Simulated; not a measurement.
Program: an electronic-structure code.

Input file:

```yaml
crystal:
  lattice:
    - [-3.18, -5.507922, 0.0]
    - [4.77, -2.753961, 0.0]
    - [0.0, 0.0, 5.166]
  atoms:
    - { symbol: Ga, position: [0.49597426, 0.33021669, -0.00188521] }
    - { symbol: Ga, position: [0.50938433, 0.66993696, 0.50866063] }
    - { symbol: "N", position: [0.5004514, 0.34084819, 0.37732741] }
    - { symbol: "N", position: [0.50315061, 0.66777652, 0.88252765] }
    - { symbol: Ga, position: [0.20326656, 0.79972922, -0.03851434] }
    - { symbol: Ga, position: [0.24769733, 0.17802084, 0.5033284] }
    - { symbol: O, position: [0.3026352, 0.87068856, 0.3525425] }
    - { symbol: "N", position: [0.24195969, 0.1691986, 0.87614742] }
    - { symbol: Ga, position: [-0.00217713, 0.36913538, -0.00719419] }
    - { symbol: Ga, position: [0.00407724, 0.65997206, 0.54249135] }
    - { symbol: "N", position: [-0.00444057, 0.31540608, 0.3680747] }
    - { symbol: Ga, position: [0.78138273, 0.8142389, 0.00076017] }
    - { symbol: Ga, position: [0.74990721, 0.16115205, 0.50383052] }
    - { symbol: "N", position: [0.75080513, 0.83355475, 0.37936534] }
    - { symbol: "N", position: [0.7501543, 0.166457, 0.88065372] }
total_charge: -2
basis:
  ecutwfc: 420.0
kpoints:
  mp_grid: { grid: [2, 2, 2] }
hamiltonian:
  xc: pbe
  pseudopotentials: { kind: paw, paw: { folder: soft_1 } }
scf:
  occupations: { method: fermi_dirac, width: 0.02 }
  lower_state_search: "off"
  max_iter: 3
neb:
  images: 6
  f_tol: 0.05
  max_iterations: 8
  order_check: false
  climbing: immediate
  final_atoms:
    - { symbol: Ga, position: [0.50177074, 0.33928241, 0.00393597] }
    - { symbol: Ga, position: [0.4710251, 0.68701945, 0.50041659] }
    - { symbol: "N", position: [0.50207589, 0.33418044, 0.38049966] }
    - { symbol: "N", position: [0.50174617, 0.66658502, 0.87883544] }
    - { symbol: Ga, position: [0.24786584, 0.83996136, 0.04118265] }
    - { symbol: Ga, position: [0.25442968, 0.13197673, 0.49268716] }
    - { symbol: O, position: [-0.04948969, 0.63086611, -0.14651562] }
    - { symbol: "N", position: [0.2561834, 0.18539215, 0.86795843] }
    - { symbol: Ga, position: [0.00408403, 0.32280405, 0.00332003] }
    - { symbol: Ga, position: [0.05014369, 0.70233142, 0.4603342] }
    - { symbol: "N", position: [0.01037088, 0.33170138, 0.37612659] }
    - { symbol: Ga, position: [0.74237248, 0.83070304, 0.00861914] }
    - { symbol: Ga, position: [0.75629105, 0.17080764, 0.49798892] }
    - { symbol: "N", position: [0.74962487, 0.83310227, 0.38244864] }
    - { symbol: "N", position: [0.7515053, 0.1599528, 0.87716221] }
```

Run as:

```bash
$ dft run input.yaml --threads 1 --pin off --max-ram 3072MiB --backend cpu --events-out ev --progress --plain --runs-dir out
```

Question: What does the program answer?

Answer: The calculation stopped without meeting its thresholds.

```
[...]
Error: did not converge after 3 iterations: dr2 = 4.46e-1 (threshold 1.00e-7), under the density mixer `msr1`, which `scf.mixing.algorithm: auto` chose by the deck's other keys (type `scf.mixing.algorithm: msr1` to keep it); raise `scf.max_iter`, which need not help a stalled SCF, or adjust the mixing (`scf.mixing`) or, under a smearing, its width (`scf.occupations.width`, in either direction: another width is another result); this run sums exchange and correlation on more points than the dense …
```

Run time: the run behind this (15 atoms in its input, 3 SCF iterations) lasted 5.2 s of wall time on one thread of Arm Neoverse V1, with a peak memory of 0.43 GiB. The host was shared, and the program was a development build.
